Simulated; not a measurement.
Input of a run:

File input.yaml:

```yaml
crystal:
  lattice:
    - [0.0, 2.604971, 2.604971]
    - [2.604971, 0.0, 2.604971]
    - [2.604971, 2.604971, 0.0]
  atoms:
    - { symbol: Yb, position: [0.0, 0.0, 0.0], spin: 1.0 }
    - { symbol: H, position: [0.5, 0.5, 0.5] }
    - { symbol: H, position: [0.25, 0.25, 0.25] }
    - { symbol: H, position: [0.75, 0.75, 0.75] }
hamiltonian:
  xc: pbe
  pseudopotentials: { kind: paw }
magnetization:
  spin_polarized: true
kpoints:
  mp_grid: { grid: [9, 9, 9] }
scf:
  occupations: { method: gaussian, width: 0.05 }
output:
  forces: true
  stress: true
  eigenvalues: true
```

Potentials or basis: built-in PAW.

Run with:

```bash
$ dft run input.yaml --threads 2 --pin off --max-ram 5632MiB --backend cpu --events-out ev --progress --plain --runs-dir out
```

Predict the absolute moment.

0.20 μB per cell.

Estimate the band gap on the k mesh.

none (metal or under the smearing width).

Caveat: spin-orbit coupling is left out, which moves the levels of the heavy elements; without U or exact exchange the f levels are misplaced, which can close gaps and shift moments and volumes. The state reached can hang on the start; a lower one may exist.
